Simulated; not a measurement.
CoMo:

```xyz
2
Lattice="2.6949 0.0000 0.0000 -1.3475 2.3339 0.0000 0.0000 0.0000 4.1836" Properties=species:S:1:pos:R:3 pbc="T T T"
Mo    0.0000    1.5559    0.0000
Co    1.3475    0.7780    2.0918
```

The cell comes from a database or a generator and needn't be the stable form of this composition.

* Program: an electronic-structure code
* Task: relaxation of cell and atoms
* Functional: PBEsol0
* Potentials or basis: built-in PAW
* Cutoff: 420 eV (not typed: the program's choice for these potentials)
* k mesh: 6 × 6 × 4
* Occupations: fermi-dirac, width 0.05 eV
* Spin: collinear spin, ferromagnetic start
* Starting moments: [1.0, 2.0] μB

At the start: volume 13.16 Å³/atom.

Problem. Where does the relaxation end?

Solution. It ends after 5 steps and the volume is 12.96 Å³/atom (-1.5 %); space group P-6m2 (No. 187, to 0.05 Å); moment 1.47 μB per cell.

The path:
| step | energy change (eV) | largest force (eV/Å) | volume (Å³) |
| --- | --- | --- | --- |
| 1 | 0.0000 | 0.0000 | 26.31 |
| 2 | -0.0256 | 0.0000 | 25.67 |
| 3 | -0.0303 | 0.0000 | 25.96 |
| 4 | -0.0303 | 0.0000 | 25.93 |
| 5 | -0.0298 | 0.0000 | 25.93 |

Final structure:
```
Mo Co
1.0
     2.65123    0.00000    0.00000
    -1.32561    2.29603    0.00000
     0.00000    0.00000    4.25894
Mo Co
1 1
Direct
  0.33333 0.66667 0.00000
  0.66667 0.33333 0.50000
```

Caveat: the k mesh is coarse (spacing up to 0.45 Å⁻¹), so the values aren't converged, least of all with exact exchange; the magnetic or orbital state may not be the lowest; the plane-wave basis is chosen anew once the cell has moved, so the energies of steps on either side of that aren't comparable; the PAW data sets come from PBE, with cores solved anew for the run's functional, which leaves a small shift of forces and pressure.

Timing: the PBEsol0 cell relaxation behind this (2 atoms in its input) took 6.2 min on one NVIDIA H100 GPU, with 2 threads of AMD EPYC 7R13 (Zen 3). The host was shared, and the program was a development build.
